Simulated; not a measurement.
# AlBeH2 (doublet): correlated methods under varied settings at distance Al1–H3 = 2.596 Å

Aim: run AlBeH2 (doublet) at one geometry under a spread of methods and options, and see what each costs and gives.

The runs use an electronic-structure code, Gaussian basis; the settings change from run to run.

19 further runs of the same task are left out: 14 that didn't finish, 5 set aside as unsound or not needed. Runs told in other sessions of the task aren't counted.

### Step 1. What is computed

The geometry derives from a PBE0/def2-TZVP stationary point (not a proven minimum). One bond is set to the value named and the two fragments are kept rigid.

4 atoms, charge 0, spin multiplicity 2.

Atoms are counted from 1 here; the program's logs count them from 0.

Bond lengths: Be2–H4 1.345 Å.

Geometry (Å):

```xyz
4
AlBeH2
Al    0.00000   -0.10507    0.59311
Be    0.00000    0.12768   -1.71410
H     0.00000    1.65275    2.50343
H     0.00000    0.01818   -3.05439
```

### Step 2. CCSD(T) on UHF/def2-SVPD

in.yaml reads:

```yaml
crystal:
  periodic: [false, false, false]
  atoms:
    - {symbol: Al, position_ang: [0.000000, -0.105069, 0.593114]}
    - {symbol: Be, position_ang: [0.000000, 0.127685, -1.714102]}
    - {symbol: H, position_ang: [0.000000, 1.652746, 2.503429]}
    - {symbol: H, position_ang: [0.000000, 0.018176, -3.054388]}
basis:
  gaussian: {orbitals: def2-SVPD}
magnetization: {spin_polarized: true, initial_magnetization: 1}
correlation: {method: ccsd_t, electrons: outside_noble_gas}
```

Command:

```bash
$ dft run in.yaml --threads 1 --pin off --events-out ev --progress --plain --max-ram 2393MiB
```

The program printed, cut to the lines that bear on the results:

```text
Functional definition: HF
  name "HF"
  cite "Fock, Z. Phys. 61, 126 (1930) doi:10.1007/BF01340294"
  parent pbe
[...]
524 factors; integrals over basis functions are off by at most 3.8e-4 eV
[...]
mean field -7006.58233163 eV, -257.4871514552 hartree, gradient 1.6e-6 eV, S^2 1.193198; 14 other end points of the search recorded, 0 dependent functions left out
determinant -7006.58233163 eV, -257.4871514552 hartree, with singles and doubles -7009.55784483 eV, -257.5964995484 hartree
determinant -7006.38072455 eV, -257.4797425318 hartree, with singles and doubles -7009.50707554 eV, -257.5946338116 hartree
determinant -7006.07504011 eV, -257.4685088359 hartree, with singles and doubles -7008.79026846 eV, -257.5682916372 hartree
determinant -7005.83362860 eV, -257.4596371265 hartree, with singles and doubles -7008.69785182 eV, -257.5648953883 hartree
determinant -7005.37473945 eV, -257.4427732611 hartree, with singles and doubles -7007.99134572 eV, -257.5389317682 hartree
determinant -7005.32532297 eV, -257.4409572393 hartree, with singles and doubles -7007.91850501 eV, -257.5362549212 hartree
determinant -7005.32058192 eV, -257.4407830087 hartree, with singles and doubles -7007.84510526 eV, -257.5335575303 hartree
determinant -7006.58233163 eV, -257.4871514552 hartree, with singles and doubles -7009.57926585 eV, -257.5972867565 hartree
determinant -7006.38072455 eV, -257.4797425318 hartree, with singles and doubles -7009.54573829 eV, -257.5960546415 hartree
determinant -7006.23036840 eV, -257.4742170450 hartree, with singles and doubles -7009.60848551 eV, -257.5983605592 hartree
6 core orbitals not correlated: weight in the atoms' cores, before any rotation towards them, 1.000 or more for the frozen orbitals, at most 0.000 for the correlated occupied ones
reference -7006.58233163 eV, -257.4871514552 hartree; 4, 3 occupied and 42, 43 virtual orbitals, 524 factors
second order -1.89829497 eV of doubles, -0.00000000 eV of singles
cycle   1  -2.99693200 eV  change    2.2e-6 eV  update   3.7e-6
[...]
cycle   4  -2.99691980 eV  change    2.4e-6 eV  update   8.9e-7
perturbative correction -0.09370555 eV, -0.0034436155 hartree
Total energy: -7009.67295697 eV, -257.6007298418 hartree
```

It took 7 s on 1 thread of Intel Xeon at 2.60GHz, shared host.

From the report: ⟨S²⟩ of the determinant 1.193 (pure doublet: 0.75); correlation -3.0906 eV; T1 0.084; largest double amplitude 0.11.

### Step 3. BCCD(T) on UHF/def2-SVPD

Changes to in.yaml since step 2:

```diff
@@ -10,2 +10,2 @@
 magnetization: {spin_polarized: true, initial_magnetization: 1}
-correlation: {method: ccsd_t, electrons: outside_noble_gas}
+correlation: {method: bccd_t, electrons: valence}
```

The command is unchanged.

The program printed, cut to the lines that bear on the results:

```text
Functional definition: HF
  name "HF"
  cite "Fock, Z. Phys. 61, 126 (1930) doi:10.1007/BF01340294"
  parent pbe
[...]
524 factors; integrals over basis functions are off by at most 3.8e-4 eV
[...]
mean field -7006.58233163 eV, -257.4871514552 hartree, gradient 1.6e-6 eV, S^2 1.193198; 14 other end points of the search recorded, 0 dependent functions left out
determinant -7006.58233163 eV, -257.4871514552 hartree, with singles and doubles -7009.58773139 eV, -257.5975978594 hartree
determinant -7006.38072455 eV, -257.4797425318 hartree, with singles and doubles -7009.53690663 eV, -257.5957300838 hartree
determinant -7006.07504011 eV, -257.4685088359 hartree, with singles and doubles -7008.82022755 eV, -257.5693926133 hartree
determinant -7005.83362860 eV, -257.4596371265 hartree, with singles and doubles -7008.72601915 eV, -257.5659305188 hartree
[...]
determinant -7005.32058192 eV, -257.4407830087 hartree, with singles and doubles -7007.87510942 eV, -257.5346601629 hartree
determinant -7006.58233163 eV, -257.4871514552 hartree, with singles and doubles -7009.60977474 eV, -257.5984079375 hartree
determinant -7006.38072455 eV, -257.4797425318 hartree, with singles and doubles -7009.57612664 eV, -257.5971713928 hartree
5 core orbitals not correlated, not the lowest: weight in the atoms' cores, before any rotation towards them, 1.000 or more for the frozen orbitals, at most 0.000 for the correlated occupied ones
reference -7006.58233163 eV, -257.4871514552 hartree; 5, 4 occupied and 42, 43 virtual orbitals, 524 factors
second order -1.93033415 eV of doubles, -0.00000000 eV of singles
cycle   1  -3.12126835 eV  change   -9.4e-2 eV  update   5.2e-2
[...]
cycle  20  -3.02916012 eV  change   -1.9e-7 eV  update   1.8e-6
perturbative correction -0.11450070 eV, -0.0042078232 hartree
Total energy: -7009.72599245 eV, -257.6026788595 hartree
```

Wall time 8.5 s (1 thread of Intel Xeon at 2.60GHz, shared host).

From the report: ⟨S²⟩ of the determinant 1.193 (pure doublet: 0.75); correlation -3.1437 eV; largest double amplitude 0.13.

### Step 4. CISD/6-31G*

Changes to in.yaml since step 3:

```diff
@@ -8,4 +8,5 @@
 basis:
-  gaussian: {orbitals: def2-SVPD}
-magnetization: {spin_polarized: true, initial_magnetization: 1}
-correlation: {method: bccd_t, electrons: valence}
+  gaussian: {orbitals: "6-31G*"}
+magnetization: {spin_polarized: false, initial_magnetization: 1}
+correlation: {active_space: {ras: {orbitals: [3, 1, 28], electrons: 7, max_holes: 2, max_particles: 2}, fixed_orbitals: true}}
+scf: {lower_state_search: full}
```

Launched as before.

The program printed, cut to the lines that bear on the results:

```text
Functional definition: HF
  name "HF"
  cite "Fock, Z. Phys. 61, 126 (1930) doi:10.1007/BF01340294"
  parent pbe
[...]
370 factors; integrals over basis functions are off by at most 5.8e-4 eV
[...]
mean field -7008.23502130 eV, -257.5478866804 hartree, gradient 8.1e-6 eV, S^2 0.750000; 15 other end points of the search recorded, 0 dependent functions left out
reference -7008.23502130 eV, -257.5478866804 hartree; 10, 9 occupied and 28, 29 virtual orbitals, 370 factors
state -7011.16103930 eV, -257.6554158586 hartree
Total energy: -7011.16103930 eV, -257.6554158586 hartree
```

Wall time 1.3 s (1 thread of Intel Xeon at 2.60GHz, shared host).

From the report: 11,328 determinants.

### Step 5. CCSDT on UHF/6-31G

in.yaml reads:

```yaml
crystal:
  periodic: [false, false, false]
  atoms:
    - {symbol: Al, position_ang: [0.000000, -0.105069, 0.593114]}
    - {symbol: Be, position_ang: [0.000000, 0.127685, -1.714102]}
    - {symbol: H, position_ang: [0.000000, 1.652746, 2.503429]}
    - {symbol: H, position_ang: [0.000000, 0.018176, -3.054388]}
basis:
  gaussian: {orbitals: 6-31G}
magnetization: {spin_polarized: true, initial_magnetization: 1}
correlation: {method: ccsdt, electrons: valence}
accuracy: high
output: {forces: true}
```

Same command.

The program printed, cut to the lines that bear on the results:

```text
Functional definition: HF
  name "HF"
  cite "Fock, Z. Phys. 61, 126 (1930) doi:10.1007/BF01340294"
  parent pbe
[...]
575 factors; integrals over basis functions are off by at most 3.6e-9 eV
[...]
mean field -7008.34066989 eV, -257.5517691947 hartree, gradient 2.8e-8 eV, S^2 1.174263; 19 other end points of the search recorded, 0 dependent functions left out
determinant -7008.34066989 eV, -257.5517691947 hartree, with singles and doubles -7010.40851662 eV, -257.6277611602 hartree
determinant -7008.24983735 eV, -257.5484311603 hartree, with singles and doubles -7010.36420860 eV, -257.6261328705 hartree
determinant -7007.95591657 eV, -257.5376297708 hartree, with singles and doubles -7009.71433447 eV, -257.6022504368 hartree
determinant -7007.56500230 eV, -257.5232639365 hartree, with singles and doubles -7009.56428052 eV, -257.5967360558 hartree
[...]
5 core orbitals not correlated, not the lowest: weight in the atoms' cores, before any rotation towards them, 1.000 or more for the frozen orbitals, at most 0.000 for the correlated occupied ones
reference -7008.34066989 eV, -257.5517691947 hartree; 5, 4 occupied and 16, 17 virtual orbitals, 575 factors
second order -1.17817278 eV of doubles, -0.00000000 eV of singles
cycle   1  -1.54715868 eV  change   -3.7e-1 eV  update   7.7e-2
[...]
cycle  40  -2.22100051 eV  change  -2.7e-10 eV  update  8.4e-10
[...]
Total energy: -7010.56167040 eV, -257.6333894579 hartree
Atom 0 at     0.000000    -0.105069     0.593114 Å, force    -0.000000     0.883698     1.747468 eV/Å
Atom 1 at     0.000000     0.127685    -1.714102 Å, force    -0.000000     0.171826    -0.291160 eV/Å
Atom 2 at     0.000000     1.652746     2.503429 Å, force     0.000000    -1.021941    -1.210668 eV/Å
Atom 3 at     0.000000     0.018176    -3.054388 Å, force     0.000000    -0.033583    -0.245639 eV/Å
Dipole moment:     0.000000    -0.164358    -0.239541 e Å
```

It took 16 s on 1 thread of Intel Xeon at 2.60GHz, shared host.

From the report: ⟨S²⟩ of the determinant 1.174 (pure doublet: 0.75); correlation -2.2210 eV; T1 0.088; largest double amplitude 0.21.

### Step 6. CCSD(T) on ROHF/def2-SVPD

Changes to in.yaml since step 5:

```diff
@@ -8,6 +8,6 @@
 basis:
-  gaussian: {orbitals: 6-31G}
-magnetization: {spin_polarized: true, initial_magnetization: 1}
-correlation: {method: ccsdt, electrons: valence}
-accuracy: high
+  gaussian: {orbitals: def2-SVPD}
+magnetization: {spin_polarized: false, initial_magnetization: 1}
+correlation: {method: ccsd_t, electrons: outside_noble_gas}
+scf: {lower_state_search: light}
 output: {forces: true}
```

Same command.

The program printed, cut to the lines that bear on the results:

```text
Functional definition: HF
  name "HF"
  cite "Fock, Z. Phys. 61, 126 (1930) doi:10.1007/BF01340294"
  parent pbe
[...]
524 factors; integrals over basis functions are off by at most 3.8e-4 eV
[...]
mean field -7006.17114605 eV, -257.4720406640 hartree, gradient 7.1e-7 eV, S^2 0.750000; 14 other end points of the search recorded, 0 dependent functions left out
[...]
determinant -7006.17114605 eV, -257.4720406640 hartree, with singles and doubles -7009.61010590 eV, -257.5984201075 hartree
determinant -7005.84777212 eV, -257.4601568912 hartree, with singles and doubles -7009.43514513 eV, -257.5919904179 hartree
determinant -7005.81129724 eV, -257.4588164641 hartree, with singles and doubles -7009.55667615 eV, -257.5964566002 hartree
determinant -7005.18231682 eV, -257.4357018600 hartree, with singles and doubles -7008.93657994 eV, -257.5736684849 hartree
[...]
6 core orbitals not correlated: weight in the atoms' cores, before any rotation towards them, 1.000 or more for the frozen orbitals, at most 0.000 for the correlated occupied ones
reference -7006.17114605 eV, -257.4720406640 hartree; 4, 3 occupied and 42, 43 virtual orbitals, 524 factors
second order -2.34900299 eV of doubles, -0.03727631 eV of singles
cycle   1  -3.41105243 eV  change   -2.4e-6 eV  update   3.4e-6
[...]
cycle   6  -3.41105261 eV  change   -3.8e-7 eV  update   2.6e-7
perturbative correction -0.11275372 eV, -0.0041436228 hartree
[...]
Total energy: -7009.69495239 eV, -257.6015381583 hartree
Atom 0 at     0.000000    -0.105069     0.593114 Å, force     0.000000     1.020356     1.768409 eV/Å
Atom 1 at     0.000000     0.127685    -1.714102 Å, force    -0.000000     0.102184    -0.546888 eV/Å
Atom 2 at     0.000000     1.652746     2.503429 Å, force    -0.000000    -1.148116    -1.373130 eV/Å
Atom 3 at     0.000000     0.018176    -3.054388 Å, force     0.000000     0.025576     0.151609 eV/Å
Dipole moment:    -0.000000    -0.236848    -0.323210 e Å
```

Wall time 10 s (1 thread of Intel Xeon at 2.60GHz, shared host).

From the report: correlation -3.5238 eV; T1 0.048; largest double amplitude 0.11.

### Step 7. BCCD(T)/6-31G

in.yaml reads:

```yaml
crystal:
  periodic: [false, false, false]
  atoms:
    - {symbol: Al, position_ang: [0.000000, -0.105069, 0.593114]}
    - {symbol: Be, position_ang: [0.000000, 0.127685, -1.714102]}
    - {symbol: H, position_ang: [0.000000, 1.652746, 2.503429]}
    - {symbol: H, position_ang: [0.000000, 0.018176, -3.054388]}
basis:
  gaussian: {orbitals: 6-31G}
magnetization: {spin_polarized: true, initial_magnetization: 1}
hamiltonian: {xc: {name: r2SCAN}}
correlation: {method: bccd_t, electrons: valence}
```

The command is unchanged.

The program printed, cut to the lines that bear on the results:

```text
Functional definition: r2SCAN
  name "r2SCAN"
  cite "Furness, Kaplan, Ning, Perdew & Sun, J. Phys. Chem. Lett. 11, 8208 (2020) doi:10.1021/acs.jpclett.0c02405"
  cite "Furness, Kaplan, Ning, Perdew & Sun, J. Phys. Chem. Lett. 11, 9248 (2020) doi:10.1021/acs.jpclett.0c03077"
  parent r2scan
[...]
327 factors; integrals over basis functions are off by at most 2.0e-4 eV
[...]
mean field -7024.56105275 eV, -258.1478572701 hartree, gradient 4.9e-6 eV, S^2 0.831179; 9 other end points of the search recorded, 0 dependent functions left out
5 core orbitals not correlated, not the lowest: weight in the atoms' cores, before any rotation towards them, 1.000 or more for the frozen orbitals, at most 0.000 for the correlated occupied ones
reference -7007.86852252 eV, -257.5344180989 hartree; 5, 4 occupied and 16, 17 virtual orbitals, 327 factors
second order -1.61411577 eV of doubles, -0.16392042 eV of singles
cycle   1  -2.18560391 eV  change   -4.1e-1 eV  update   8.1e-2
[...]
cycle  18  -2.56110315 eV  change   -3.6e-6 eV  update   9.8e-6
perturbative correction -0.07127406 eV, -0.0026192732 hartree
Total energy: -7010.50089973 eV, -257.6311561770 hartree
```

Wall time 7.5 s (1 thread of Intel Xeon at 2.60GHz, shared host).

From the report: ⟨S²⟩ of the determinant 0.831 (pure doublet: 0.75); correlation -2.6324 eV; largest double amplitude 0.17.

### Step 8. BCCD(T) on UHF/def2-mTZVP

Changes to in.yaml since step 7:

```diff
@@ -8,5 +8,5 @@
 basis:
-  gaussian: {orbitals: 6-31G}
+  gaussian: {orbitals: def2-mTZVP}
 magnetization: {spin_polarized: true, initial_magnetization: 1}
-hamiltonian: {xc: {name: r2SCAN}}
 correlation: {method: bccd_t, electrons: valence}
+output: {forces: true}
```

Launched as before.

The program printed, cut to the lines that bear on the results:

```text
Functional definition: HF
  name "HF"
  cite "Fock, Z. Phys. 61, 126 (1930) doi:10.1007/BF01340294"
  parent pbe
[...]
412 factors; integrals over basis functions are off by at most 2.7e-4 eV
[...]
mean field -7009.04653924 eV, -257.5777094147 hartree, gradient 2.2e-6 eV, S^2 1.174064; 15 other end points of the search recorded, 0 dependent functions left out
determinant -7009.04653924 eV, -257.5777094147 hartree, with singles and doubles -7011.75350773 eV, -257.6771886719 hartree
determinant -7008.87388265 eV, -257.5713644022 hartree, with singles and doubles -7011.68446149 eV, -257.6746512694 hartree
determinant -7008.56576408 eV, -257.5600412535 hartree, with singles and doubles -7011.01216031 eV, -257.6499446566 hartree
determinant -7008.23739567 eV, -257.5479739370 hartree, with singles and doubles -7010.86980709 eV, -257.6447132722 hartree
[...]
5 core orbitals not correlated, not the lowest: weight in the atoms' cores, before any rotation towards them, 1.000 or more for the frozen orbitals, at most 0.000 for the correlated occupied ones
reference -7009.04653924 eV, -257.5777094147 hartree; 5, 4 occupied and 29, 30 virtual orbitals, 412 factors
second order -1.75865013 eV of doubles, -0.00000000 eV of singles
cycle   1  -2.84757337 eV  change   -9.9e-2 eV  update   5.1e-2
[...]
cycle  23  -2.74395788 eV  change   -9.3e-8 eV  update   2.5e-7
perturbative correction -0.10006966 eV, -0.0036774921 hartree
[...]
Total energy: -7011.89056677 eV, -257.6822254988 hartree
Atom 0 at     0.000000    -0.105069     0.593114 Å, force    -0.000000     0.901664     1.545867 eV/Å
Atom 1 at     0.000000     0.127685    -1.714102 Å, force    -0.000000     0.165321    -0.004165 eV/Å
Atom 2 at     0.000000     1.652746     2.503429 Å, force    -0.000000    -1.026431    -1.225607 eV/Å
Atom 3 at     0.000000     0.018176    -3.054388 Å, force    -0.000000    -0.040554    -0.316095 eV/Å
Dipole moment:     0.000000    -0.212963    -0.277788 e Å
```

Run time: 7 s. Hardware: 1 thread of Intel Xeon at 2.60GHz, shared host.

From the report: ⟨S²⟩ of the determinant 1.174 (pure doublet: 0.75); correlation -2.8440 eV; largest double amplitude 0.15.

### Step 9. MP2 on ROHF/6-31G

Changes to in.yaml since step 8:

```diff
@@ -8,5 +8,4 @@
 basis:
-  gaussian: {orbitals: def2-mTZVP}
-magnetization: {spin_polarized: true, initial_magnetization: 1}
-correlation: {method: bccd_t, electrons: valence}
-output: {forces: true}
+  gaussian: {orbitals: 6-31G}
+magnetization: {spin_polarized: false, initial_magnetization: 1}
+correlation: {method: mp2, electrons: valence}
```

Launched as before.

The program printed, cut to the lines that bear on the results:

```text
Functional definition: HF
  name "HF"
  cite "Fock, Z. Phys. 61, 126 (1930) doi:10.1007/BF01340294"
  parent pbe
[...]
327 factors; integrals over basis functions are off by at most 2.0e-4 eV
[...]
mean field -7007.95245812 eV, -257.5375026750 hartree, gradient 6.3e-6 eV, S^2 0.750000; 12 other end points of the search recorded, 0 dependent functions left out
[...]
5 core orbitals not correlated, not the lowest: weight in the atoms' cores, before any rotation towards them, 1.000 or more for the frozen orbitals, at most 0.000 for the correlated occupied ones
reference -7007.95245812 eV, -257.5375026750 hartree; 5, 4 occupied and 16, 17 virtual orbitals, 327 factors
second order -1.54700216 eV of doubles, -0.02636225 eV of singles
Total energy: -7009.52582252 eV, -257.5953227504 hartree
```

Wall time 0.75 s (1 thread of Intel Xeon at 2.60GHz, shared host).

### Step 10. MRCISD+Q(1,3)/6-31G

Changes to in.yaml since step 9:

```diff
@@ -10,2 +10,2 @@
 magnetization: {spin_polarized: false, initial_magnetization: 1}
-correlation: {method: mp2, electrons: valence}
+correlation: {method: fic_mrcisd_q, electrons: all, active_space: {window: {electrons: 1, orbitals: 3}}}
```

The command is unchanged.

The program printed, cut to the lines that bear on the results:

```text
Functional definition: HF
  name "HF"
  cite "Fock, Z. Phys. 61, 126 (1930) doi:10.1007/BF01340294"
  parent pbe
[...]
327 factors; integrals over basis functions are off by at most 2.0e-4 eV
[...]
mean field -7007.95245812 eV, -257.5375026750 hartree, gradient 6.3e-6 eV, S^2 0.750000; 12 other end points of the search recorded, 0 dependent functions left out
reference -7007.95245812 eV, -257.5375026750 hartree; 10, 9 occupied and 16, 17 virtual orbitals, 327 factors
state -7007.95245812 eV, -257.5375026750 hartree
contracted CI cycle   1: correlation 0.00000000 eV, 0.0000000000 hartree, residual 9.31e0 eV
contracted CI cycle   2: correlation -2.16703599 eV, -0.0796371038 hartree, residual 2.56e0 eV
contracted CI cycle   3: correlation -2.36139034 eV, -0.0867794944 hartree, residual 1.12e0 eV
contracted CI cycle   4: correlation -2.38978463 eV, -0.0878229654 hartree, residual 3.81e-1 eV
[...]
contracted CI cycle   6: correlation -2.25877837 eV, -0.0830085739 hartree, residual 1.51e-1 eV
contracted CI cycle   7: correlation -2.25944196 eV, -0.0830329604 hartree, residual 5.73e-2 eV
contracted CI cycle   8: correlation -2.25953589 eV, -0.0830364124 hartree, residual 2.48e-2 eV
contracted CI cycle   9: correlation -2.25955380 eV, -0.0830370705 hartree, residual 1.21e-2 eV
contracted CI cycle  10: correlation -2.25955884 eV, -0.0830372558 hartree, residual 6.84e-3 eV
contracted CI cycle  11: correlation -2.25956022 eV, -0.0830373067 hartree, residual 4.00e-3 eV
contracted CI cycle  12: correlation -2.25956072 eV, -0.0830373250 hartree, residual 2.11e-3 eV
state -7007.66712382 eV, -257.5270168330 hartree; corrected -7010.34533987 eV, -257.6254394576 hartree
state -7007.95245812 eV, -257.5375026750 hartree; corrected -7010.67355913 eV, -257.6375012929 hartree
WARN: 2 active orbitals are nearly empty or full. The corrections depend on them more than the energy does, and are more stable in an active space without them
Total energy: -7010.67355913 eV, -257.6375012929 hartree
```

It took 1.5 s on 1 thread of Intel Xeon at 2.60GHz, shared host.

From the report: 2 determinants; active occupations 1.00, 0.00, 0.00. The report marks this result as in doubt.

### Step 11. The runs in one table

 † marks a result that the program doubts.

```csv
level,correlated,functions,energy (eV),time
CCSD(T) on UHF/def2-SVPD,outside noble gas,52,-7009.6730,7 s
BCCD(T) on UHF/def2-SVPD,valence,52,-7009.7260,8.5 s
CISD/6-31G*,outside noble gas,38,-7011.1610,1.3 s
CCSDT on UHF/6-31G,valence,26,-7010.5617,16 s
CCSD(T) on ROHF/def2-SVPD,outside noble gas,52,-7009.6950,10 s
BCCD(T)/6-31G (on r2SCAN orbitals),valence,26,-7010.5009,7.5 s
BCCD(T) on UHF/def2-mTZVP,valence,39,-7011.8906,7 s
MP2 on ROHF/6-31G,valence,26,-7009.5258,0.75 s
"MRCISD+Q(1,3)/6-31G †",all,26,-7010.6736,1.5 s
```

### Step 12. Results

| quantity | value |
| --- | --- |
| runs | 9 |
| quickest | MP2 on ROHF/6-31G, 0.75 s |
| slowest | CCSDT on UHF/6-31G, 16 s |

**Reading.** Total energies in different bases, with other cores or another treatment of relativity can't be set against each other. CCSDT on UHF/6-31G took 21 times as long as MP2 on ROHF/6-31G; the jobs differ in more than the method.
